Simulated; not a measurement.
# Ni2SbTe: a trial structure relaxed, part 2 of 2

Aim: relax Ni2SbTe from this start, structure listed in a database for this formula (P-6m2, No. 187), and see where it ends.

DFT PBE, scalar-relativistic, plane waves, PAW.

## (3) Relaxing cell and atoms

The input, input.yaml:

```yaml
crystal:
  lattice:
    - [3.9656228857, 0.0, 0.0]
    - [-1.9828114428, 3.4343301608, 0.0]
    - [0.0, 0.0, 5.20348244]
  atoms:
    - { symbol: Ni, position: [0.0, 0.0, 0.7468176] }
    - { symbol: Ni, position: [0.0, 0.0, 0.2531824] }
    - { symbol: Sb, position: [0.66666667, 0.33333333, 0.5] }
    - { symbol: Te, position: [0.33333333, 0.66666667, 0.0] }
basis:
  ecutwfc: 420
kpoints:
  mp_grid: { grid: [12, 12, 10] }
hamiltonian:
  xc: pbe
scf:
  occupations: { method: gaussian, width: 0.1 }
output:
  forces: true
  stress: true
  eigenvalues: true
relax:
  adjacent_minimum: "off"
  f_tol: 0.01
  max_steps: 80
  cell: { stress_tol: 0.05 }
```

On the command line:

```
> dft run input.yaml --threads 1 --pin off --max-ram 2560MiB --backend cpu --events-out ev --progress --plain --runs-dir out
```

Log:

```text
Warning: RAYON_NUM_THREADS=1 ignored (pool sized by the plan → 1); use --threads N
Engine: dft, aarch64-unknown-linux-gnu
Pseudopotentials: kind: paw
Pseudopotential: Ni, paw, valence charge 18, recommended cutoff 420 eV (normal), Ni.paw
Pseudopotential: Sb, paw, valence charge 15, recommended cutoff 420 eV (normal), Sb.paw
Pseudopotential: Te, paw, valence charge 16, recommended cutoff 420 eV (normal), Te.paw
Functional definition: PBE
  parameter kappa = 0.804
  parameter beta = 0.06672455060314922
  exchange = pbe_x(kappa = kappa, mu = beta*pi^2/3)
  correlation = pbe_c(beta = beta)
Crystal: 4 atoms, lattice volume = 70.868 Å³
Basis set: ecut = 420 eV, 1409 PW (Γ), exchange–correlation on 54×54×72 points (8 copies of the dense FFT grid, shifted against one another)
Bands: 41, of which v1, the nominal top of the filled ones, is band 34 counted from 1 (33 counted from 0)
Symmetry: 12 space group operations
Space group: P-6m2 (ITA 187), of the structure as read, at distance tolerance 4.1e-5 Å
k-points: 114 of 1440 (time reversal used)
Non-local potential: Ni, projectors of the file, l = 0: 3, l = 1: 2, l = 2: 3, l = 3: 1
Non-local potential: Sb, projectors of the file, l = 0: 2, l = 1: 2, l = 2: 2, l = 3: 2
Non-local potential: Te, projectors of the file, l = 0: 2, l = 1: 2, l = 2: 2, l = 3: 2
PAW form: soft (Blöchl's): semilocal exchange-correlation on the pseudo side does not see the compensation charge
PAW one-centre angular grid: Ni, 590 points (default); XC on 64 Gauss nodes
PAW one-centre angular grid: Sb, 590 points (default); XC on 64 Gauss nodes
PAW one-centre angular grid: Te, 590 points (default); XC on 64 Gauss nodes
Initial density: superposition of atomic densities (neutral atoms: chi_scale 0, normalization atom), corrected by the library's trained network
Initial wavefunctions: pseudopotential atomic-orbital guess
Functional: x = pbe(κ = 0.804, μ = 0.2195149727645171), c = pbe(β = 0.06672455060314922)
SCF iter   1: F=—  HF=-25144.738661 eV  |F-HF|=—  |Δ(HF+E_count)|=         —  Δρ=3.08e-3  dr2=4.30e-3  ethr=1.77e-3  ⟨swp⟩=7.0  Hψ=18701  notcnv=0  defer=12
preconditioner: auto → Kerker (q_TF=auto, 2.703 Å⁻¹)  [metal: Δε(μ)=0.018 eV  Ē_g=8.226 eV  σ=0.100 eV  W_gap=0.10  n_scr=22 (ndim 8)  ℏωp=24.6 eV  f_vac=0.009  D(μ)=2.42/eV (n_scr^D=22)]
SCF iter   2: F=—  HF=-25144.738207 eV  |F-HF|=—  |Δ(HF+E_count)|=   4.54e-4  Δρ=1.21e-3  dr2=7.72e-4  ethr=6.41e-6  ⟨swp⟩=2.0  Hψ=9050  notcnv=0  defer=23
SCF iter   3: F=—  HF=-25144.738270 eV  |F-HF|=—  |Δ(HF+E_count)|=   6.31e-5  Δρ=5.20e-4  dr2=2.15e-4  ethr=1.15e-6  ⟨swp⟩=2.5  Hψ=6100  notcnv=0  defer=23
SCF iter   4: F=—  HF=-25144.738258 eV  |F-HF|=—  |Δ(HF+E_count)|=   1.24e-5  Δρ=9.45e-5  dr2=9.78e-6  ethr=3.21e-7  ⟨swp⟩=2.2  Hψ=5907  notcnv=0  defer=23
SCF iter   5: F=—  HF=-25144.738247 eV  |F-HF|=—  |Δ(HF+E_count)|=   1.11e-5  Δρ=3.55e-5  dr2=1.18e-6  ethr=1.46e-8  ⟨swp⟩=2.1  Hψ=6301  notcnv=0  defer=23
SCF iter   6: F=—  HF=-25144.738247 eV  |F-HF|=—  |Δ(HF+E_count)|=   7.57e-8  Δρ=1.92e-5  dr2=2.64e-7  ethr=1.76e-9  ⟨swp⟩=2.6  Hψ=7954  notcnv=0  defer=23
SCF iter   7: F=-25144.738247 eV  HF=-25144.738247 eV  |F-HF|=1.02e-8  |Δ(HF+E_count)|=   1.13e-8  Δρ=5.29e-6  dr2=2.24e-8  ethr=1.49e-10  ⟨swp⟩=8.3  Hψ=19255  notcnv=0
SCF 1 converged in 7 iterations: F = -25144.738247 eV  dr2 = 2.24e-8
relax step   1: F+E_penalty+E_count = -25144.73824680 eV  Δ(F+E_penalty+E_count) = +0.000e0 eV  max|allowed force component| = 4.033e-2 eV/Å  Δτ_max = 0.0000 Å  P = +2.798 GPa  Ω = 70.868 Å³  (7 SCF iters, dr2 threshold 1.00e-7 eV, accepted)
Crystal: 4 atoms, lattice volume = 73.140 Å³
Basis set: ecut = 420 eV, 1421 PW (Γ), exchange–correlation on 54×54×72 points (8 copies of the dense FFT grid, shifted against one another)
Initial density: handed on by an earlier stage of this run
Initial wavefunctions: those handed on with the density
iter 1 solved again at ethr=5.23e-5 eV; its pass at ethr=3.10e-3 eV (dr2=3.51e-2 eV) is discarded
SCF iter   1: F=—  HF=-25144.757081 eV  |F-HF|=—  |Δ(HF+E_count)|=         —  Δρ=6.23e-3  dr2=3.51e-2  ethr=5.23e-5  ⟨swp⟩=1.2  Hψ=24458  notcnv=0
preconditioner: auto → LDOS  [metal: Δε(μ)=0.005 eV  Ē_g=7.987 eV  σ=0.100 eV  W_gap=0.03  n_scr=22 (ndim 8)  ℏωp=24.2 eV  f_vac=0.014  D(μ)=2.66/eV (n_scr^D=22)  β→1.0]
SCF iter   2: F=—  HF=-25144.752614 eV  |F-HF|=—  |Δ(HF+E_count)|=   4.47e-3  Δρ=3.03e-3  dr2=3.67e-3  ethr=5.23e-5  ⟨swp⟩=2.0  Hψ=5566  notcnv=0
SCF iter   3: F=—  HF=-25144.752799 eV  |F-HF|=—  |Δ(HF+E_count)|=   1.85e-4  Δρ=2.69e-3  dr2=3.01e-3  ethr=5.48e-6  ⟨swp⟩=2.0  Hψ=8430  notcnv=0
SCF iter   4: F=—  HF=-25144.752347 eV  |F-HF|=—  |Δ(HF+E_count)|=   4.53e-4  Δρ=6.87e-4  dr2=1.92e-4  ethr=4.49e-6  ⟨swp⟩=2.0  Hψ=5301  notcnv=0
SCF iter   5: F=—  HF=-25144.752293 eV  |F-HF|=—  |Δ(HF+E_count)|=   5.37e-5  Δρ=1.49e-4  dr2=9.05e-6  ethr=2.86e-7  ⟨swp⟩=2.0  Hψ=5534  notcnv=0
SCF iter   6: F=-25144.752291 eV  HF=-25144.752291 eV  |F-HF|=5.34e-8  |Δ(HF+E_count)|=   1.54e-6  Δρ=9.57e-6  dr2=4.40e-8  ethr=5.97e-10  ⟨swp⟩=5.1  Hψ=25017  notcnv=0
SCF 2 converged in 6 iterations: F = -25144.752291 eV  dr2 = 4.40e-8
relax step   2: F+E_penalty+E_count = -25144.75229137 eV  Δ(F+E_penalty+E_count) = -1.404e-2 eV  max|allowed force component| = 1.188e-2 eV/Å  Δτ_max = 0.0009 Å  P = -0.714 GPa  Ω = 73.140 Å³  energy of the carried Pulay correction = -7.646e-4 eV  (6 SCF iters, dr2 threshold 4.00e-7 eV, accepted)
Crystal: 4 atoms, lattice volume = 72.665 Å³
iter 1 solved again at ethr=2.09e-6 eV; its pass at ethr=3.10e-3 eV (dr2=1.40e-3 eV) is discarded
SCF iter   1: F=—  HF=-25144.753867 eV  |F-HF|=—  |Δ(HF+E_count)|=         —  Δρ=1.29e-3  dr2=1.48e-3  ethr=2.09e-6  ⟨swp⟩=2.0  Hψ=20861  notcnv=0
preconditioner: auto → Kerker (q_TF=auto, 2.692 Å⁻¹)  [metal: Δε(μ)=0.004 eV  Ē_g=8.060 eV  σ=0.100 eV  W_gap=0.02  n_scr=22 (ndim 8)  ℏωp=24.3 eV  f_vac=0.010  D(μ)=2.52/eV (n_scr^D=22)]
SCF iter   2: F=—  HF=-25144.753740 eV  |F-HF|=—  |Δ(HF+E_count)|=   1.27e-4  Δρ=5.58e-4  dr2=4.19e-4  ethr=2.09e-6  ⟨swp⟩=1.0  Hψ=4674  notcnv=0
SCF iter   3: F=—  HF=-25144.753673 eV  |F-HF|=—  |Δ(HF+E_count)|=   6.70e-5  Δρ=2.18e-4  dr2=5.66e-5  ethr=6.25e-7  ⟨swp⟩=1.0  Hψ=4675  notcnv=0
SCF iter   4: F=—  HF=-25144.753648 eV  |F-HF|=—  |Δ(HF+E_count)|=   2.49e-5  Δρ=8.30e-5  dr2=3.94e-6  ethr=8.44e-8  ⟨swp⟩=2.0  Hψ=5401  notcnv=0
iter 5 did not close the SCF: its close was put off for the readings that it lacked (scf_convergence_deferred on its scf_iter line)
SCF iter   5: F=-25144.753648 eV  HF=-25144.753648 eV  |F-HF|=4.07e-8  |Δ(HF+E_count)|=   3.31e-7  Δρ=1.71e-5  dr2=3.45e-7  ethr=5.89e-9  ⟨swp⟩=2.1  Hψ=5604  notcnv=0
SCF iter   6: F=-25144.753648 eV  HF=-25144.753648 eV  |F-HF|=1.69e-8  |Δ(HF+E_count)|=   9.27e-8  Δρ=7.55e-6  dr2=6.62e-8  ethr=5.14e-10  ⟨swp⟩=2.5  Hψ=17205  notcnv=0
SCF 3 converged in 6 iterations: F = -25144.753648 eV  dr2 = 6.62e-8
relax step   3: F+E_penalty+E_count = -25144.75364838 eV  Δ(F+E_penalty+E_count) = -1.357e-3 eV  max|allowed force component| = 9.087e-3 eV/Å  Δτ_max = 0.0006 Å  P = -0.037 GPa  Ω = 72.665 Å³  energy of the carried Pulay correction = -6.068e-4 eV  (6 SCF iters, dr2 threshold 4.00e-7 eV, accepted)
Initial wavefunctions: pseudopotential atomic-orbital guess (no wavefunctions were taken with the density)
iter 1 solved again at ethr=1.34e-7 eV; its pass at ethr=3.10e-3 eV (dr2=8.98e-5 eV) is discarded
SCF iter   1: F=—  HF=-25144.753242 eV  |F-HF|=—  |Δ(HF+E_count)|=         —  Δρ=4.14e-4  dr2=2.92e-6  ethr=1.34e-7  ⟨swp⟩=3.2  Hψ=31908  notcnv=0
preconditioner: auto → Kerker (q_TF=auto, 2.692 Å⁻¹)  [metal: Δε(μ)=0.006 eV  Ē_g=8.054 eV  σ=0.100 eV  W_gap=0.03  n_scr=22 (ndim 8)  ℏωp=24.3 eV  f_vac=0.010  D(μ)=2.53/eV (n_scr^D=22)]
SCF iter   2: F=—  HF=-25144.753967 eV  |F-HF|=—  |Δ(HF+E_count)|=   7.25e-4  Δρ=2.11e-4  dr2=9.07e-7  ethr=4.36e-9  ⟨swp⟩=2.0  Hψ=6526  notcnv=0
SCF iter   3: F=—  HF=-25144.754210 eV  |F-HF|=—  |Δ(HF+E_count)|=   2.44e-4  Δρ=1.17e-5  dr2=2.02e-8  ethr=1.35e-9  ⟨swp⟩=2.0  Hψ=5731  notcnv=0
SCF iter   4: F=—  HF=-25144.754211 eV  |F-HF|=—  |Δ(HF+E_count)|=   5.09e-7  Δρ=2.31e-6  dr2=4.93e-9  ethr=3.01e-11  ⟨swp⟩=2.1  Hψ=6554  notcnv=0
SCF iter   5: F=—  HF=-25144.754211 eV  |F-HF|=—  |Δ(HF+E_count)|=   6.51e-9  Δρ=1.28e-6  dr2=1.17e-9  ethr=7.36e-12  ⟨swp⟩=2.0  Hψ=6399  notcnv=0
SCF iter   6: F=—  HF=-25144.754211 eV  |F-HF|=—  |Δ(HF+E_count)|=  1.24e-10  Δρ=5.51e-7  dr2=2.75e-10  ethr=1.74e-12  ⟨swp⟩=2.0  Hψ=6088  notcnv=0
SCF iter   7: F=-25144.754211 eV  HF=-25144.754211 eV  |F-HF|=1.09e-11  |Δ(HF+E_count)|=  1.89e-10  Δρ=1.42e-7  dr2=2.50e-11  ethr=1.00e-12  ⟨swp⟩=4.2  Hψ=18638  notcnv=0
SCF 4 converged in 7 iterations: F = -25144.754211 eV  dr2 = 2.50e-11
relax step   4: F+E_penalty+E_count = -25144.75421092 eV  Δ(F+E_penalty+E_count) = -5.625e-4 eV  max|allowed force component| = 9.064e-3 eV/Å  Δτ_max = 0.0000 Å  P = -0.045 GPa  Ω = 72.665 Å³  stress off target by 5.15e-2 GPa  SCF on the basis re-selected at this cell (its energy is not comparable with the rows above)  (7 SCF iters)
basis re-selected at this cell: Δ(F+E_penalty+E_count) = -5.625e-4 eV, ΔP = -0.008 GPa vs the last step (what re-selecting the basis moved, of the pressure what is left beyond the Pulay correction that the steps carried, after the strain that the cell walked since its last selection, with what the two solves' SCF thresholds leave and, on support functions, any second-order correction that the steps lacked; it is no measure of the basis error at this ecutwfc). This SCF's stress stands 5.15e-2 GPa from its target on what of the cell is left free (relax.cell.stress_tol is 5.00e-2 GPa) and its largest allowed force component is 9.06e-3 eV/Å (relax.f_tol is 1.00e-2 eV/Å): not within both, so this SCF does not close the relaxation
Crystal: 4 atoms, lattice volume = 72.631 Å³
iter 1 solved again at ethr=2.04e-8 eV; its pass at ethr=3.10e-3 eV (dr2=1.37e-5 eV) is discarded
SCF iter   1: F=—  HF=-25144.754248 eV  |F-HF|=—  |Δ(HF+E_count)|=         —  Δρ=1.23e-4  dr2=1.32e-5  ethr=2.04e-8  ⟨swp⟩=2.0  Hψ=20055  notcnv=0
preconditioner: auto → Kerker (q_TF=auto, 2.692 Å⁻¹)  [metal: Δε(μ)=0.005 eV  Ē_g=8.058 eV  σ=0.100 eV  W_gap=0.03  n_scr=22 (ndim 8)  ℏωp=24.3 eV  f_vac=0.010  D(μ)=2.53/eV (n_scr^D=22)]
SCF iter   2: F=—  HF=-25144.754224 eV  |F-HF|=—  |Δ(HF+E_count)|=   2.35e-5  Δρ=5.83e-5  dr2=4.21e-6  ethr=1.97e-8  ⟨swp⟩=1.0  Hψ=4674  notcnv=0
SCF iter   3: F=—  HF=-25144.754233 eV  |F-HF|=—  |Δ(HF+E_count)|=   8.96e-6  Δρ=1.71e-5  dr2=3.47e-7  ethr=6.28e-9  ⟨swp⟩=2.1  Hψ=6031  notcnv=0
SCF iter   4: F=—  HF=-25144.754233 eV  |F-HF|=—  |Δ(HF+E_count)|=   3.60e-8  Δρ=7.11e-6  dr2=2.97e-8  ethr=5.18e-10  ⟨swp⟩=2.1  Hψ=5774  notcnv=0
iter 5 did not close the SCF: its close was put off for the readings that it lacked (scf_convergence_deferred on its scf_iter line)
SCF iter   5: F=-25144.754233 eV  HF=-25144.754233 eV  |F-HF|=6.91e-10  |Δ(HF+E_count)|=   1.22e-9  Δρ=1.66e-6  dr2=3.57e-9  ethr=4.43e-11  ⟨swp⟩=2.5  Hψ=6567  notcnv=0
SCF iter   6: F=-25144.754233 eV  HF=-25144.754233 eV  |F-HF|=2.91e-11  |Δ(HF+E_count)|=  4.51e-10  Δρ=5.97e-7  dr2=4.93e-10  ethr=5.32e-12  ⟨swp⟩=2.7  Hψ=16009  notcnv=0
SCF 5 converged in 6 iterations: F = -25144.754233 eV  dr2 = 4.93e-10
relax step   5: F+E_penalty+E_count = -25144.75423306 eV  Δ(F+E_penalty+E_count) = -2.214e-5 eV  max|allowed force component| = 4.603e-3 eV/Å  Δτ_max = 0.0004 Å  P = +0.003 GPa  Ω = 72.631 Å³  energy of the carried Pulay correction = +1.114e-5 eV  (6 SCF iters, dr2 threshold 6.63e-9 eV, accepted)
iter 1 solved again at ethr=1.23e-7 eV; its pass at ethr=3.10e-3 eV (dr2=8.24e-5 eV) is discarded
SCF iter   1: F=—  HF=-25144.754233 eV  |F-HF|=—  |Δ(HF+E_count)|=         —  Δρ=1.22e-6  dr2=9.34e-10  ethr=1.23e-7  ⟨swp⟩=3.3  Hψ=31957  notcnv=0
eigensolver tolerance schedule: the retry pair's looser diagonalisation over-reported the residual by 88262.33 of it (diagonalisation noise at an unbounded share of the residual, at the tolerance the schedule requests for it); recorded, not acted on — ethr = c·dr2/N_el stays at c = 1.0e-1
preconditioner: auto → Kerker (q_TF=auto, 2.692 Å⁻¹)  [metal: Δε(μ)=0.006 eV  Ē_g=8.057 eV  σ=0.100 eV  W_gap=0.03  n_scr=22 (ndim 8)  ℏωp=24.3 eV  f_vac=0.010  D(μ)=2.53/eV (n_scr^D=22)]
SCF iter   2: F=—  HF=-25144.754220 eV  |F-HF|=—  |Δ(HF+E_count)|=   1.33e-5  Δρ=9.76e-7  dr2=5.65e-10  ethr=1.39e-12  ⟨swp⟩=4.0  Hψ=13937  notcnv=0
SCF iter   3: F=—  HF=-25144.754220 eV  |F-HF|=—  |Δ(HF+E_count)|=  7.28e-11  Δρ=4.67e-7  dr2=2.11e-10  ethr=1.00e-12  ⟨swp⟩=1.0  Hψ=4674  notcnv=0
SCF iter   4: F=—  HF=-25144.754220 eV  |F-HF|=—  |Δ(HF+E_count)|=  4.00e-11  Δρ=1.58e-7  dr2=4.24e-11  ethr=1.00e-12  ⟨swp⟩=1.0  Hψ=4679  notcnv=0
iter 5 did not close the SCF: its close was put off for the readings that it lacked (scf_convergence_deferred on its scf_iter line)
SCF iter   5: F=-25144.754220 eV  HF=-25144.754220 eV  |F-HF|=7.28e-12  |Δ(HF+E_count)|=  1.82e-11  Δρ=4.70e-8  dr2=3.51e-12  ethr=1.00e-12  ⟨swp⟩=1.0  Hψ=4674  notcnv=0
iter 6 did not close the SCF: its close was put off for the readings that it lacked (scf_convergence_deferred on its scf_iter line)
SCF iter   6: F=-25144.754220 eV  HF=-25144.754220 eV  |F-HF|=0.00e0  |Δ(HF+E_count)|=    0.00e0  Δρ=1.94e-8  dr2=3.06e-13  ethr=1.00e-12  ⟨swp⟩=1.0  Hψ=4674  notcnv=0
iter 7 did not close the SCF: its close was put off for the readings that it lacked (scf_convergence_deferred on its scf_iter line)
SCF iter   7: F=-25144.754220 eV  HF=-25144.754220 eV  |F-HF|=1.09e-11  |Δ(HF+E_count)|=  7.28e-12  Δρ=1.13e-8  dr2=1.09e-13  ethr=1.00e-12  ⟨swp⟩=1.0  Hψ=4674  notcnv=0
iter 8 did not close the SCF: its close was put off for the readings that it lacked (scf_convergence_deferred on its scf_iter line)
SCF iter   8: F=-25144.754220 eV  HF=-25144.754220 eV  |F-HF|=7.28e-12  |Δ(HF+E_count)|=  7.28e-12  Δρ=5.12e-9  dr2=2.43e-14  ethr=1.00e-12  ⟨swp⟩=1.0  Hψ=4674  notcnv=0
SCF iter   9: F=-25144.754220 eV  HF=-25144.754220 eV  |F-HF|=3.64e-12  |Δ(HF+E_count)|=  7.28e-12  Δρ=1.47e-9  dr2=1.53e-15  ethr=1.00e-12  ⟨swp⟩=1.0  Hψ=9804  notcnv=0
SCF 6 converged in 9 iterations: F = -25144.754220 eV  dr2 = 1.53e-15
relax step   6: F+E_penalty+E_count = -25144.75421974 eV  Δ(F+E_penalty+E_count) = +1.332e-5 eV  max|allowed force component| = 4.602e-3 eV/Å  Δτ_max = 0.0000 Å  P = +0.003 GPa  Ω = 72.631 Å³  stress off target by 2.90e-3 GPa  SCF on the basis re-selected at this cell (its energy is not comparable with the rows above)  (9 SCF iters)
basis re-selected at this cell: Δ(F+E_penalty+E_count) = +1.332e-5 eV, ΔP = +0.000 GPa vs the last step (what re-selecting the basis moved, of the pressure what is left beyond the Pulay correction that the steps carried, after the strain that the cell walked since its last selection, with what the two solves' SCF thresholds leave and, on support functions, any second-order correction that the steps lacked; it is no measure of the basis error at this ecutwfc). This SCF's stress stands 2.90e-3 GPa from its target on what of the cell is left free (relax.cell.stress_tol is 5.00e-2 GPa) and its largest allowed force component is 4.60e-3 eV/Å (relax.f_tol is 1.00e-2 eV/Å): within both
SCF converged after 9 iterations
Free energy (F): -25144.754220 eV
Harris-Foulkes:  -25144.754220 eV  (|F-HF|=3.64e-12)
Internal energy: -25144.741562 eV  (E = F + TS)
E sigma→0 (E₀):  -25144.747891 eV
Entropy (-TS):   -0.012658 eV (-3.164 meV/atom)
Fermi energy:    14.555668 eV
--- Per-component energies (eV) ---
  E_band       = -980.493117
  E_kinetic    = 959.114149
  E_local      = -10833.202155  (includes V_loc(G=0)·N_el)
  E_nonlocal   = 1336.529700
  E_hartree    = 4963.230169
  E_xc         = -432.738604
  E_vxc        = -419.865690  (∫ρ·V_xc dr)
  E_paw        = -12510.705373  (= ΣΔE_a)
  E_vpaw       = -1949.530356  (= ΣTr[D̂ρ^β])
  E_aug_tail   = 0.000899  (compensation charges beyond the density's cutoff)
  E_ewald      = -8626.970346
  E_smearing   = -0.012658  (= −TS)
  E_closure    = -0.000000  (closes the sum)
  Σ components = -25144.754220   (vs F -25144.754220, Δ=0.00e0)
--- Forces (eV/Å), atoms counted from 1 ---
  atom   1  Ni     0.00000000    -0.00000000     0.00460195
  atom   2  Ni     0.00000000    -0.00000000    -0.00460195
  atom   3  Sb    -0.00000000    -0.00000000     0.00000000
  atom   4  Te     0.00000000    -0.00000000     0.00000000
  max |Σ_I F_I| component: 8.04e-17 eV/Å
--- Stress (GPa, compression-positive) ---
        0.002902      -0.000000       0.000000
       -0.000000       0.002902       0.000000
        0.000000       0.000000       0.002565
  P = ⅓ Tr σ = 0.0028 GPa (0.028 kbar)
--- Band table (eV; the first three rows and the last of 114) ---
  k-point 0: bands = ["-88.5173", "-88.5113", "-48.9595", "-48.9595", "-48.9530", "-48.9530", "-48.9323", "-48.8617", "-23.0613", "-23.0606", "-23.0606", "-23.0559", "-23.0559", "-14.6302", "-14.6232", "-14.6232", "-14.5878", "-14.5878", "0.9030", "5.1440", "8.1583", "10.5184", "10.5184", "11.6455", "12.2130", "12.2130", "12.6308", "12.6308", "13.3960", "13.3960", "14.1891", "14.1891", "14.5061", "16.4800", "16.4800", "16.9414", "17.1669", "18.8793", "20.3457", "20.3457", "22.1034"]
  k-point 1: bands = ["-88.5172", "-88.5115", "-48.9593", "-48.9593", "-48.9531", "-48.9531", "-48.9306", "-48.8634", "-23.0612", "-23.0606", "-23.0606", "-23.0559", "-23.0559", "-14.6301", "-14.6232", "-14.6232", "-14.5878", "-14.5878", "0.9447", "4.9092", "8.4658", "10.5505", "10.5505", "11.6790", "12.2340", "12.2340", "12.5462", "12.5462", "13.2998", "13.2998", "14.3492", "14.3492", "14.4280", "16.4823", "16.4823", "16.6714", "17.2402", "19.0187", "20.2453", "20.2453", "21.7992"]
  k-point 2: bands = ["-88.5168", "-88.5119", "-48.9588", "-48.9588", "-48.9536", "-48.9536", "-48.9257", "-48.8684", "-23.0612", "-23.0606", "-23.0606", "-23.0559", "-23.0559", "-14.6300", "-14.6233", "-14.6233", "-14.5878", "-14.5878", "1.0650", "4.3983", "9.1917", "10.6447", "10.6447", "11.7712", "12.2951", "12.2951", "12.3205", "12.3205", "13.1378", "13.1378", "14.2272", "14.6710", "14.6710", "15.9742", "16.4881", "16.4881", "17.5415", "19.2647", "20.0258", "20.0258", "21.2021"]
  k-point 113: bands = ["-88.5148", "-88.5139", "-48.9569", "-48.9568", "-48.9561", "-48.9560", "-48.9013", "-48.8928", "-23.0616", "-23.0614", "-23.0588", "-23.0535", "-23.0533", "-14.6264", "-14.6260", "-14.6231", "-14.5816", "-14.5809", "2.8106", "5.1438", "8.6809", "8.8499", "8.9228", "9.6289", "11.7836", "11.9309", "12.6715", "12.7214", "12.7579", "12.7785", "13.2232", "13.2454", "13.3043", "13.4124", "17.5301", "17.7789", "20.6573", "20.7216", "21.2072", "21.7267", "22.6333"]
--- Relaxed structure (4 steps of the walk, 4 accepted, 2 SCFs on fresh bases) ---
  F+E_penalty+E_count = -25144.75421974 eV   max|allowed force component| = 4.602e-3 eV/Å   (the final SCF, on the basis selected at the relaxed cell)
  cell:  # Å, volume = 72.6310 Å³
    - [4.007482243249196, -2.91722594672388e-11, 0.0]
    - [-2.0037411215993344, 3.4705814278834395, 0.0]
    - [0.0, 0.0, 5.222134976704173]
  atoms:
    - { symbol: Ni, position: [7.119826155406191e-35, 3.123762463405806e-34, 0.7471922260258398] }
    - { symbol: Ni, position: [1.6370179161375005e-35, 1.6224871887985718e-34, 0.2528077739741601] }
    - { symbol: Sb, position: [0.6666666666666666, 0.3333333333333333, 0.49999999999999994] }
    - { symbol: Te, position: [0.3333333333333333, 0.6666666666666665, -7.813532943950208e-21] }
```

Wall time 3.7 min (1 thread of Arm Neoverse V1, shared host); peak memory 0.53 GiB.

Relaxation path:

| step | energy from step 1 (eV/cell) | largest force component (eV/Å) | pressure (GPa) | volume (Å³) |
| --- | --- | --- | --- | --- |
| 1 | 0.0000 | 0.0403 | 2.80 | 70.87 |
| 2 | -0.0140 | 0.0119 | -0.71 | 73.14 |
| 3 | -0.0154 | 0.0091 | -0.04 | 72.66 |
| 4 | -0.0160 | 0.0091 | -0.04 | 72.66 |
| 5 | -0.0160 | 0.0046 | 0.00 | 72.63 |
| 6 | -0.0160 | 0.0046 | 0.00 | 72.63 |

Step 1 is the start. Steps 4, 6 each repeat the geometry before them on a plane-wave basis chosen anew, so the energy can jump there without any move.

|  | before | after | change |
| --- | --- | --- | --- |
| a (Å) | 3.966 | 4.007 | +1.1 % |
| b (Å) | 3.966 | 4.007 | +1.1 % |
| c (Å) | 5.203 | 5.222 | +0.4 % |
| volume (Å³/atom) | 17.72 | 18.16 | +2.5 % |
| shortest distance (Å) | 2.569 | 2.582 | +0.5 % |
| space group (0.01 Å) | P-6m2 | P-6m2 | same |

Forces and stress were held to the start's 12 operations: a distortion of lower symmetry was not tested.

## (4) Results

This closing draws on all 2 parts. Changes of volume or cell count from the first structure of part 1.

Formation energies count from the elements, computed with the same settings in runs not shown here.

| quantity | value |
| --- | --- |
| cell | a = 4.007 Å, b = 4.007 Å, c = 5.222 Å, α = 90.00°, β = 90.00°, γ = 120.00° |
| space group | P-6m2 (No. 187) |
| volume | 18.16 Å³/atom |
| gap on the mesh | none (metal) |
| formation energy from the elements | -0.215 eV/atom |

**Reading.** The space group stayed P-6m2, and from the first guess the volume went from 17.72 to 18.16 Å³/atom. With -0.21 eV/atom it lies under the elements, which doesn't yet make it stable against other compounds of them. The runs treat Sb, Te without spin-orbit coupling. A spin-polarised run here lost its starting moments, which speaks against magnetism, though one start doesn't rule it out.
